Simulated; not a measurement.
# BPd2: one candidate of a structure search

The task: take a trial cell of BPd2 to zero force and stress.

Computed with an electronic-structure code (DFT PBE, scalar-relativistic, plane waves, PAW, unless a step's input says otherwise).

## 1. The structure to begin with

Symmetry: P6_3/mmc, No. 194, hexagonal system. Conventional cell: a = 2.647 Å, b = 2.647 Å, c = 10.951 Å, α = 90.00°, β = 90.00°, γ = 120.00°. B (site symmetry -6m2) has 6 Pd at 2.02 Å as nearest neighbours. Pd (site symmetry 3m) is surrounded by 3 B at 2.02 Å.

As a file:

```
B Pd
1.0
     2.64663    0.00000    0.00000
    -1.32332    2.29205    0.00000
     0.00000    0.00000   10.95122
B Pd
2 4
Direct
  0.66667 0.33333 0.75000
  0.33333 0.66667 0.25000
  0.33333 0.66667 0.87100
  0.66667 0.33333 0.37100
  0.33333 0.66667 0.62900
  0.66667 0.33333 0.12900
```

A structure generator made this guess: species swapped into a database cell of WSe2 (P6_3/mmc, No. 194), with B on the W sites and Pd on the Se sites. Lengths come from tabulated atomic sizes and are only a guess.

## 2. A first look at the guess

input.yaml

```yaml
crystal:
  lattice:
    - [2.64663422, 0.0, 0.0]
    - [-1.32331711, 2.29205247, 0.0]
    - [0.0, 0.0, 10.95121844]
  atoms:
    - { symbol: B, position: [0.66666667, 0.33333333, 0.75] }
    - { symbol: B, position: [0.33333333, 0.66666667, 0.25] }
    - { symbol: Pd, position: [0.33333333, 0.66666667, 0.87100077] }
    - { symbol: Pd, position: [0.66666667, 0.33333333, 0.37100077] }
    - { symbol: Pd, position: [0.33333333, 0.66666667, 0.62899923] }
    - { symbol: Pd, position: [0.66666667, 0.33333333, 0.12899923] }
basis:
  ecutwfc: 420
kpoints:
  mp_grid: { grid: [6, 6, 2] }
hamiltonian:
  xc: pbe
scf:
  occupations: { method: gaussian, width: 0.1 }
  lower_state_search: "off"
output:
  forces: true
  stress: true
  eigenvalues: true
```

Command:

```console
> dft run input.yaml --threads 1 --pin off --max-ram 2560MiB --backend cpu --events-out ev --progress --plain --runs-dir out
```

Standard output (excerpt; [...] marks lines left out):

```text
[...]
SCF converged after 7 iterations
Free energy (F): -28200.900118 eV
[...]
E sigma→0 (E₀):  -28200.890219 eV
Entropy (-TS):   -0.019799 eV (-3.300 meV/atom)
Fermi energy:    21.256286 eV
[...]
--- Forces (eV/Å), atoms counted from 1 ---
  atom   1  B      0.00000000     0.00000000     0.00000000
  atom   2  B      0.00000000    -0.00000000     0.00000000
  atom   3  Pd    -0.00000000     0.00000000     4.34473712
  atom   4  Pd    -0.00000000     0.00000000     4.34473712
  atom   5  Pd     0.00000000     0.00000000    -4.34473712
  atom   6  Pd    -0.00000000     0.00000000    -4.34473712
[...]
--- Stress (GPa, compression-positive) ---
       68.885424       0.000000       0.000000
        0.000000      68.885424       0.000000
        0.000000       0.000000      40.312783
  P = ⅓ Tr σ = 59.3612 GPa (593.612 kbar)
--- Band table (eV; the first three rows and the last of 14) ---
[...]
```

Run time: 1.7 s. Hardware: 1 thread of Intel Xeon Platinum 8375C at 2.90GHz (Ice Lake), shared host; peak memory 0.43 GiB.

From the probe: pressure 59.4 GPa, largest force 4.34 eV/Å, gap on this mesh none (metal). A guess like this is first relaxed loosely on the coarse mesh.

## 3. A loose first relaxation

input.yaml, as its differences from that of step 2:

```diff
@@ -25 +25,6 @@
   eigenvalues: true
+relax:
+  adjacent_minimum: "off"
+  f_tol: 0.04
+  max_steps: 70
+  cell: { stress_tol: 0.4 }
```

Command:

```console
> dft run input.yaml --threads 1 --pin off --max-ram 2560MiB --backend cpu --events-out ev --progress --plain --runs-dir out
```

Standard output:

```text
Warning: RAYON_NUM_THREADS=1 ignored (pool sized by the plan → 1); use --threads N
Engine: dft, x86_64-unknown-linux-gnu
Pseudopotentials: kind: paw
Pseudopotential: B, paw, valence charge 3, recommended cutoff 420 eV (normal), B.paw
Pseudopotential: Pd, paw, valence charge 18, recommended cutoff 420 eV (normal), Pd.paw
Functional definition: PBE
  parameter kappa = 0.804
  parameter beta = 0.06672455060314922
  exchange = pbe_x(kappa = kappa, mu = beta*pi^2/3)
  correlation = pbe_c(beta = beta)
Crystal: 6 atoms, lattice volume = 66.433 Å³
Basis set: ecut = 420 eV, 1339 PW (Γ), exchange–correlation on 36×36×150 points (8 copies of the dense FFT grid, shifted against one another)
Bands: 47, of which v1, the nominal top of the filled ones, is band 39 counted from 1 (38 counted from 0)
Symmetry: 24 space group operations
Space group: P63/mmc (ITA 194), of the structure as read, at distance tolerance 4.1e-5 Å
k-points: 14 of 72
Non-local potential: B, projectors of the file, l = 0: 2, l = 1: 2, l = 2: 1
Non-local potential: Pd, projectors of the file, l = 0: 2, l = 1: 2, l = 2: 2, l = 3: 1
PAW form: soft (Blöchl's): semilocal exchange-correlation on the pseudo side does not see the compensation charge
PAW one-centre angular grid: B, 110 points (default); XC on 64 Gauss nodes
PAW one-centre angular grid: Pd, 590 points (default); XC on 64 Gauss nodes
Initial density: superposition of atomic densities (neutral atoms: chi_scale 0, normalization atom), corrected by the library's trained network
Initial wavefunctions: pseudopotential atomic-orbital guess
Functional: x = pbe(κ = 0.804, μ = 0.2195149727645171), c = pbe(β = 0.06672455060314922)
SCF iter   1: F=—  HF=-28200.903411 eV  |F-HF|=—  |Δ(HF+E_count)|=         —  Δρ=1.10e-2  dr2=2.42e-2  ethr=1.77e-3  ⟨swp⟩=6.0  Hψ=2468  notcnv=0  defer=1
preconditioner: auto → Resta (q_TF=auto, 2.802 Å⁻¹)  ε∞=11.7  [insulator: Δε(μ)=0.111 eV  Ē_g=9.443 eV  σ=0.100 eV  W_gap=0.56  n_scr=26 (ndim 8)  ℏωp=30.9 eV  f_vac=0.000  D(μ)=3.47/eV (n_scr^D=40)  ε∞_Penn≈11.7]
SCF iter   2: F=—  HF=-28200.900890 eV  |F-HF|=—  |Δ(HF+E_count)|=   2.52e-3  Δρ=5.60e-3  dr2=6.61e-3  ethr=3.10e-5  ⟨swp⟩=1.3  Hψ=811  notcnv=0  defer=4
SCF iter   3: F=—  HF=-28200.900129 eV  |F-HF|=—  |Δ(HF+E_count)|=   7.61e-4  Δρ=7.17e-4  dr2=2.58e-4  ethr=8.48e-6  ⟨swp⟩=2.4  Hψ=1171  notcnv=0  defer=4
SCF iter   4: F=—  HF=-28200.900127 eV  |F-HF|=—  |Δ(HF+E_count)|=   2.18e-6  Δρ=1.81e-4  dr2=1.40e-5  ethr=3.31e-7  ⟨swp⟩=2.1  Hψ=922  notcnv=0  defer=4
SCF iter   5: F=—  HF=-28200.900118 eV  |F-HF|=—  |Δ(HF+E_count)|=   8.56e-6  Δρ=5.52e-5  dr2=1.22e-6  ethr=1.79e-8  ⟨swp⟩=2.0  Hψ=889  notcnv=0  defer=4
SCF iter   6: F=—  HF=-28200.900118 eV  |F-HF|=—  |Δ(HF+E_count)|=   2.04e-7  Δρ=1.78e-5  dr2=1.56e-7  ethr=1.57e-9  ⟨swp⟩=2.0  Hψ=951  notcnv=0  defer=4
SCF iter   7: F=-28200.900118 eV  HF=-28200.900118 eV  |F-HF|=1.93e-9  |Δ(HF+E_count)|=   9.75e-9  Δρ=3.37e-6  dr2=5.75e-9  ethr=1.28e-10  ⟨swp⟩=8.1  Hψ=2503  notcnv=0
SCF 1 converged in 7 iterations: F = -28200.900118 eV  dr2 = 5.75e-9
relax step   1: F+E_penalty+E_count = -28200.90011838 eV  Δ(F+E_penalty+E_count) = +0.000e0 eV  max|allowed force component| = 4.345e0 eV/Å  Δτ_max = 0.0000 Å  P = +59.361 GPa  Ω = 66.433 Å³  (7 SCF iters, dr2 threshold 1.00e-7 eV, accepted)
Crystal: 6 atoms, lattice volume = 72.430 Å³
Basis set: ecut = 420 eV, 1441 PW (Γ), exchange–correlation on 36×36×150 points (8 copies of the dense FFT grid, shifted against one another)
Initial density: handed on by an earlier stage of this run
Initial wavefunctions: those handed on with the density
iter 1 solved again at ethr=7.18e-4 eV; its pass at ethr=3.10e-3 eV (dr2=5.60e-1 eV) is discarded
SCF iter   1: F=—  HF=-28203.526105 eV  |F-HF|=—  |Δ(HF+E_count)|=         —  Δρ=2.73e-2  dr2=5.65e-1  ethr=7.18e-4  ⟨swp⟩=1.6  Hψ=3150  notcnv=0
preconditioner: auto → Kerker (q_TF=auto, 2.762 Å⁻¹)  [metal: Δε(μ)=0.038 eV  Ē_g=8.658 eV  σ=0.100 eV  W_gap=0.21  n_scr=26 (ndim 8)  ℏωp=29.6 eV  f_vac=0.000  D(μ)=2.24/eV (n_scr^D=8)]
SCF iter   2: F=—  HF=-28203.437290 eV  |F-HF|=—  |Δ(HF+E_count)|=   8.88e-2  Δρ=1.56e-2  dr2=1.93e-1  ethr=7.18e-4  ⟨swp⟩=2.0  Hψ=750  notcnv=0
SCF iter   3: F=—  HF=-28203.387296 eV  |F-HF|=—  |Δ(HF+E_count)|=   5.00e-2  Δρ=1.93e-3  dr2=3.79e-3  ethr=2.48e-4  ⟨swp⟩=2.0  Hψ=1087  notcnv=0
SCF iter   4: F=—  HF=-28203.386415 eV  |F-HF|=—  |Δ(HF+E_count)|=   8.81e-4  Δρ=5.23e-4  dr2=1.26e-4  ethr=4.86e-6  ⟨swp⟩=1.9  Hψ=898  notcnv=0
SCF iter   5: F=—  HF=-28203.386421 eV  |F-HF|=—  |Δ(HF+E_count)|=   6.21e-6  Δρ=1.14e-4  dr2=9.58e-6  ethr=1.61e-7  ⟨swp⟩=2.4  Hψ=942  notcnv=0
SCF iter   6: F=—  HF=-28203.386421 eV  |F-HF|=—  |Δ(HF+E_count)|=   3.24e-7  Δρ=3.84e-5  dr2=1.42e-6  ethr=1.23e-8  ⟨swp⟩=2.3  Hψ=982  notcnv=0
SCF iter   7: F=-28203.386421 eV  HF=-28203.386421 eV  |F-HF|=1.60e-8  |Δ(HF+E_count)|=   1.07e-7  Δρ=1.25e-5  dr2=5.80e-8  ethr=7.69e-10  ⟨swp⟩=5.4  Hψ=2497  notcnv=0
SCF 2 converged in 7 iterations: F = -28203.386421 eV  dr2 = 5.80e-8
relax step   2: F+E_penalty+E_count = -28203.38642107 eV  Δ(F+E_penalty+E_count) = -2.486e0 eV  max|allowed force component| = 1.491e0 eV/Å  Δτ_max = 0.0642 Å  P = +17.897 GPa  Ω = 72.430 Å³  energy of the carried Pulay correction = -5.787e-3 eV  (7 SCF iters, dr2 threshold 6.00e-7 eV, accepted)
Crystal: 6 atoms, lattice volume = 72.789 Å³
Basis set: ecut = 420 eV, 1439 PW (Γ), exchange–correlation on 36×36×150 points (8 copies of the dense FFT grid, shifted against one another)
iter 1 solved again at ethr=2.07e-4 eV; its pass at ethr=3.10e-3 eV (dr2=1.61e-1 eV) is discarded
SCF iter   1: F=—  HF=-28204.000351 eV  |F-HF|=—  |Δ(HF+E_count)|=         —  Δρ=1.75e-2  dr2=1.61e-1  ethr=2.07e-4  ⟨swp⟩=1.5  Hψ=3208  notcnv=0
preconditioner: auto → Resta (q_TF=auto, 2.760 Å⁻¹)  ε∞=13.5  [insulator: Δε(μ)=0.307 eV  Ē_g=8.343 eV  σ=0.100 eV  W_gap=0.73  n_scr=26 (ndim 8)  ℏωp=29.5 eV  f_vac=0.000  D(μ)=1.07/eV (n_scr^D=4)  ε∞_Penn≈13.5]
SCF iter   2: F=—  HF=-28203.973643 eV  |F-HF|=—  |Δ(HF+E_count)|=   2.67e-2  Δρ=9.75e-3  dr2=4.66e-2  ethr=2.06e-4  ⟨swp⟩=1.0  Hψ=658  notcnv=0
SCF iter   3: F=—  HF=-28203.963486 eV  |F-HF|=—  |Δ(HF+E_count)|=   1.02e-2  Δρ=9.45e-4  dr2=7.69e-4  ethr=5.97e-5  ⟨swp⟩=2.0  Hψ=984  notcnv=0
SCF iter   4: F=—  HF=-28203.963397 eV  |F-HF|=—  |Δ(HF+E_count)|=   8.89e-5  Δρ=3.32e-4  dr2=5.88e-5  ethr=9.86e-7  ⟨swp⟩=2.0  Hψ=959  notcnv=0
SCF iter   5: F=—  HF=-28203.963441 eV  |F-HF|=—  |Δ(HF+E_count)|=   4.33e-5  Δρ=8.63e-5  dr2=4.48e-6  ethr=7.54e-8  ⟨swp⟩=2.3  Hψ=1155  notcnv=0
SCF iter   6: F=—  HF=-28203.963440 eV  |F-HF|=—  |Δ(HF+E_count)|=   9.09e-7  Δρ=2.54e-5  dr2=6.21e-7  ethr=7.69e-10  ⟨swp⟩=5.8  Hψ=2738  notcnv=0
SCF iter   7: F=-28203.963440 eV  HF=-28203.963440 eV  |F-HF|=1.08e-8  |Δ(HF+E_count)|=   6.63e-8  Δρ=5.78e-6  dr2=2.43e-8  ethr=7.69e-10  ⟨swp⟩=4.0  Hψ=1923  notcnv=0
SCF 3 converged in 7 iterations: F = -28203.963440 eV  dr2 = 2.43e-8
relax step   3: F+E_penalty+E_count = -28203.96343978 eV  Δ(F+E_penalty+E_count) = -5.770e-1 eV  max|allowed force component| = 1.897e-1 eV/Å  Δτ_max = 0.0768 Å  P = +8.752 GPa  Ω = 72.789 Å³  energy of the carried Pulay correction = -6.117e-3 eV  (7 SCF iters, dr2 threshold 6.00e-7 eV, accepted)
[... 11 lines left out ...]
relax step   4: F+E_penalty+E_count = -28204.05206731 eV  Δ(F+E_penalty+E_count) = -8.863e-2 eV  max|allowed force component| = 4.891e-2 eV/Å  Δτ_max = 0.0060 Å  P = +2.052 GPa  Ω = 75.143 Å³  energy of the carried Pulay correction = -8.244e-3 eV  (6 SCF iters, dr2 threshold 6.00e-7 eV, accepted)
[... 11 lines left out ...]
relax step   5: F+E_penalty+E_count = -28204.05503709 eV  Δ(F+E_penalty+E_count) = -2.970e-3 eV  max|allowed force component| = 1.341e-1 eV/Å  Δτ_max = 0.0050 Å  P = +0.330 GPa  Ω = 75.948 Å³  energy of the carried Pulay correction = -8.955e-3 eV  (6 SCF iters, dr2 threshold 6.00e-7 eV, accepted)
[... 12 lines left out ...]
relax step   6: F+E_penalty+E_count = -28204.05819810 eV  Δ(F+E_penalty+E_count) = -3.161e-3 eV  max|allowed force component| = 2.712e-2 eV/Å  Δτ_max = 0.0040 Å  P = +0.258 GPa  Ω = 75.841 Å³  energy of the carried Pulay correction = -8.861e-3 eV  (6 SCF iters, dr2 threshold 6.00e-7 eV, accepted)
[... 12 lines left out ...]
relax step   7: F+E_penalty+E_count = -28204.08784963 eV  Δ(F+E_penalty+E_count) = -2.965e-2 eV  max|allowed force component| = 2.368e-2 eV/Å  Δτ_max = 0.0000 Å  P = +0.982 GPa  Ω = 75.841 Å³  stress off target by 1.27e0 GPa  SCF on the basis re-selected at this cell (its energy is not comparable with the rows above)  (6 SCF iters)
[... 14 lines left out ...]
relax step   8: F+E_penalty+E_count = -28204.08939622 eV  Δ(F+E_penalty+E_count) = -1.547e-3 eV  max|allowed force component| = 2.719e-3 eV/Å  Δτ_max = 0.0001 Å  P = +0.103 GPa  Ω = 76.219 Å³  energy of the carried Pulay correction = -2.919e-4 eV  (6 SCF iters, dr2 threshold 6.00e-7 eV, accepted)
iter 1 solved again at ethr=1.51e-8 eV; its pass at ethr=3.10e-3 eV (dr2=1.18e-5 eV) is discarded
SCF iter   1: F=—  HF=-28204.089665 eV  |F-HF|=—  |Δ(HF+E_count)|=         —  Δρ=9.32e-5  dr2=1.59e-7  ethr=1.51e-8  ⟨swp⟩=3.4  Hψ=4098  notcnv=0
preconditioner: auto → Resta (q_TF=auto, 2.739 Å⁻¹)  ε∞=14.1  [insulator: Δε(μ)=0.303 eV  Ē_g=7.964 eV  σ=0.100 eV  W_gap=0.83  n_scr=26 (ndim 8)  ℏωp=28.8 eV  f_vac=0.000  D(μ)=0.61/eV (n_scr^D=2)  ε∞_Penn≈14.1]
SCF iter   2: F=—  HF=-28204.089656 eV  |F-HF|=—  |Δ(HF+E_count)|=   8.92e-6  Δρ=4.73e-5  dr2=4.14e-8  ethr=2.03e-10  ⟨swp⟩=1.7  Hψ=749  notcnv=0
iter 3 did not close the SCF: its close was put off for the readings that it lacked (scf_convergence_deferred on its scf_iter line)
SCF iter   3: F=-28204.089662 eV  HF=-28204.089662 eV  |F-HF|=1.96e-9  |Δ(HF+E_count)|=   5.77e-6  Δρ=1.11e-6  dr2=2.43e-10  ethr=5.31e-11  ⟨swp⟩=1.0  Hψ=658  notcnv=0
iter 4 did not close the SCF: its close was put off for the readings that it lacked (scf_convergence_deferred on its scf_iter line)
SCF iter   4: F=-28204.089662 eV  HF=-28204.089662 eV  |F-HF|=1.09e-11  |Δ(HF+E_count)|=   2.03e-9  Δρ=2.34e-7  dr2=3.67e-11  ethr=1.00e-12  ⟨swp⟩=1.4  Hψ=697  notcnv=0
iter 5 did not close the SCF: its close was put off for the readings that it lacked (scf_convergence_deferred on its scf_iter line)
SCF iter   5: F=-28204.089662 eV  HF=-28204.089662 eV  |F-HF|=0.00e0  |Δ(HF+E_count)|=  1.46e-11  Δρ=5.56e-8  dr2=1.99e-12  ethr=1.00e-12  ⟨swp⟩=1.0  Hψ=658  notcnv=0
iter 6 did not close the SCF: its close was put off for the readings that it lacked (scf_convergence_deferred on its scf_iter line)
SCF iter   6: F=-28204.089662 eV  HF=-28204.089662 eV  |F-HF|=3.64e-12  |Δ(HF+E_count)|=    0.00e0  Δρ=1.95e-8  dr2=2.36e-13  ethr=1.00e-12  ⟨swp⟩=1.0  Hψ=658  notcnv=0
SCF iter   7: F=-28204.089662 eV  HF=-28204.089662 eV  |F-HF|=0.00e0  |Δ(HF+E_count)|=  7.28e-12  Δρ=4.90e-9  dr2=1.86e-14  ethr=1.00e-12  ⟨swp⟩=1.0  Hψ=1372  notcnv=0
SCF 9 converged in 7 iterations: F = -28204.089662 eV  dr2 = 1.86e-14
relax step   9: F+E_penalty+E_count = -28204.08966183 eV  Δ(F+E_penalty+E_count) = -2.656e-4 eV  max|allowed force component| = 2.638e-3 eV/Å  Δτ_max = 0.0000 Å  P = +0.096 GPa  Ω = 76.219 Å³  stress off target by 1.23e-1 GPa  SCF on the basis re-selected at this cell (its energy is not comparable with the rows above)  (7 SCF iters)
basis re-selected at this cell: Δ(F+E_penalty+E_count) = -2.656e-4 eV, ΔP = -0.006 GPa vs the last step (what re-selecting the basis moved, of the pressure what is left beyond the Pulay correction that the steps carried, after the strain that the cell walked since its last selection, with what the two solves' SCF thresholds leave and, on support functions, any second-order correction that the steps lacked; it is no measure of the basis error at this ecutwfc). This SCF's stress stands 1.23e-1 GPa from its target on what of the cell is left free (relax.cell.stress_tol is 4.00e-1 GPa) and its largest allowed force component is 2.64e-3 eV/Å (relax.f_tol is 4.00e-2 eV/Å): within both
SCF converged after 7 iterations
Free energy (F): -28204.089662 eV
Harris-Foulkes:  -28204.089662 eV  (|F-HF|=0.00e0)
Internal energy: -28204.086637 eV  (E = F + TS)
E sigma→0 (E₀):  -28204.088149 eV
Entropy (-TS):   -0.003025 eV (-0.504 meV/atom)
Fermi energy:    17.648920 eV
--- Per-component energies (eV) ---
  E_band       = -697.851876
  E_kinetic    = 2144.148196
  E_local      = -8018.528761  (includes V_loc(G=0)·N_el)
  E_nonlocal   = 889.877558
  E_hartree    = 3265.615983
  E_xc         = -738.791427
  E_vxc        = -922.786502  (∫ρ·V_xc dr)
  E_paw        = -15156.963363  (= ΣΔE_a)
  E_vpaw       = -1321.795133  (= ΣTr[D̂ρ^β])
  E_aug_tail   = 0.000795  (compensation charges beyond the density's cutoff)
  E_ewald      = -10589.445618
  E_smearing   = -0.003025  (= −TS)
  E_closure    = 0.000000  (closes the sum)
  Σ components = -28204.089662   (vs F -28204.089662, Δ=0.00e0)
--- Forces (eV/Å), atoms counted from 1 ---
  atom   1  B      0.00000000    -0.00000000     0.00000000
  atom   2  B      0.00000000     0.00000000     0.00000000
  atom   3  Pd     0.00000000    -0.00000000     0.00263779
  atom   4  Pd    -0.00000000     0.00000000     0.00263779
  atom   5  Pd     0.00000000    -0.00000000    -0.00263779
  atom   6  Pd    -0.00000000     0.00000000    -0.00263779
  max |Σ_I F_I| component: 6.48e-17 eV/Å
--- Stress (GPa, compression-positive) ---
        0.122522       0.000000       0.000000
        0.000000       0.122522       0.000000
        0.000000       0.000000       0.043424
  P = ⅓ Tr σ = 0.0962 GPa (0.962 kbar)
--- Band table (eV; the first three rows and the last of 14) ---
  k-point 0: bands = ["-67.2946", "-67.2844", "-67.2839", "-67.2737", "-33.1759", "-33.0784", "-33.0520", "-32.9532", "-32.9225", "-32.9225", "-32.9111", "-32.9111", "-32.9081", "-32.9081", "-32.8967", "-32.8967", "7.0617", "7.5196", "10.6655", "11.3020", "12.4630", "12.9772", "13.3974", "13.3974", "13.6968", "13.6968", "14.1791", "14.1791", "14.3649", "14.3649", "14.3923", "14.3923", "14.6092", "14.9596", "15.1226", "15.1226", "15.3717", "15.3717", "16.0056", "16.0056", "17.9386", "20.1258", "23.4788", "23.4788", "23.6748", "23.6748", "25.9092"]
  k-point 1: bands = ["-67.2916", "-67.2916", "-67.2767", "-67.2767", "-33.1442", "-33.1442", "-32.9856", "-32.9856", "-32.9188", "-32.9188", "-32.9188", "-32.9188", "-32.9004", "-32.9004", "-32.9004", "-32.9004", "7.2691", "7.2691", "11.0182", "11.0182", "12.7239", "12.7239", "13.5174", "13.5174", "13.5174", "13.5174", "14.2744", "14.2744", "14.2744", "14.2744", "14.6676", "14.6676", "14.6911", "14.6911", "14.6911", "14.6911", "15.7816", "15.7816", "15.7816", "15.7816", "19.0691", "19.0691", "23.5767", "23.5767", "23.5767", "23.5767", "26.7691"]
  k-point 2: bands = ["-67.2900", "-67.2805", "-67.2798", "-67.2704", "-33.1646", "-33.0805", "-33.0424", "-32.9679", "-32.9624", "-32.9502", "-32.9395", "-32.9361", "-32.9343", "-32.9226", "-32.9175", "-32.9058", "7.5884", "7.9337", "11.3789", "11.8198", "12.5090", "12.8067", "13.1570", "13.3226", "13.6302", "13.7352", "13.7641", "13.9865", "14.1964", "14.3140", "14.3474", "14.4884", "14.5916", "14.7752", "14.8123", "15.1849", "15.2395", "16.0119", "16.0190", "16.9450", "18.4063", "21.4040", "22.5989", "22.6877", "23.3193", "23.3397", "26.2691"]
  k-point 13: bands = ["-67.2713", "-67.2713", "-67.2612", "-67.2612", "-33.1090", "-33.1090", "-33.0473", "-33.0473", "-33.0403", "-33.0403", "-33.0140", "-33.0140", "-33.0089", "-33.0089", "-32.9684", "-32.9684", "9.9389", "9.9389", "11.4567", "11.4567", "12.3811", "12.3811", "12.8067", "12.8067", "13.6009", "13.6009", "13.6964", "13.6964", "14.5833", "14.5833", "14.6899", "14.6899", "14.9759", "14.9759", "16.2293", "16.2293", "17.4141", "17.4141", "19.1330", "19.1330", "19.4195", "19.4195", "21.0826", "21.0826", "24.1834", "24.1834", "24.2424"]
--- Relaxed structure (7 steps of the walk, 7 accepted, 2 SCFs on fresh bases) ---
  F+E_penalty+E_count = -28204.08966183 eV   max|allowed force component| = 2.638e-3 eV/Å   (the final SCF, on the basis selected at the relaxed cell)
  cell:  # Å, volume = 76.2187 Å³
    - [2.9237103149371397, 0.0, 0.0]
    - [-1.4618551574685699, 2.532007406042165, 0.0]
    - [0.0, 0.0, 10.295844932473193]
  atoms:
    - { symbol: B, position: [0.6666666666666666, 0.33333333333333326, 0.7500000000000001] }
    - { symbol: B, position: [0.33333333333333326, 0.6666666666666665, 0.25] }
    - { symbol: Pd, position: [0.33333333333333326, 0.6666666666666665, 0.8832208240264456] }
    - { symbol: Pd, position: [0.6666666666666666, 0.33333333333333326, 0.38322082402644553] }
    - { symbol: Pd, position: [0.33333333333333326, 0.6666666666666665, 0.6167791759735546] }
    - { symbol: Pd, position: [0.6666666666666666, 0.33333333333333326, 0.11677917597355439] }
```

Run time: 17 s. Hardware: 1 thread of Intel Xeon Platinum 8375C at 2.90GHz (Ice Lake), shared host; peak memory 0.46 GiB.

Step by step:

| step | E - E(step 1) (eV/cell) | largest force component (eV/Å) | pressure (GPa) | volume (Å³) |
| --- | --- | --- | --- | --- |
| 1 | 0.0000 | 4.3447 | 59.36 | 66.43 |
| 2 | -2.4863 | 1.4910 | 17.90 | 72.43 |
| 3 | -3.0633 | 0.1897 | 8.75 | 72.79 |
| 4 | -3.1519 | 0.0489 | 2.05 | 75.14 |
| 5 | -3.1549 | 0.1341 | 0.33 | 75.95 |
| 6 | -3.1581 | 0.0271 | 0.26 | 75.84 |
| 7 | -3.1877 | 0.0237 | 0.98 | 75.84 |
| 8 | -3.1893 | 0.0027 | 0.10 | 76.22 |
| 9 | -3.1895 | 0.0026 | 0.10 | 76.22 |

Step 1 is the start. Steps 7, 9 each repeat the geometry before them on a plane-wave basis chosen anew, so the energy can jump there without any move.

|  | before | after | change |
| --- | --- | --- | --- |
| a (Å) | 2.647 | 2.924 | +10.5 % |
| b (Å) | 2.647 | 2.924 | +10.5 % |
| c (Å) | 10.951 | 10.296 | -6.0 % |
| volume (Å³/atom) | 11.07 | 12.70 | +14.7 % |
| shortest distance (Å) | 2.023 | 2.175 | +7.5 % |
| space group (0.01 Å) | P6_3/mmc | P6_3/mmc | same |

Forces and stress were held to the start's 24 operations: a distortion of lower symmetry was not tested.

[end of part 1 of 2]
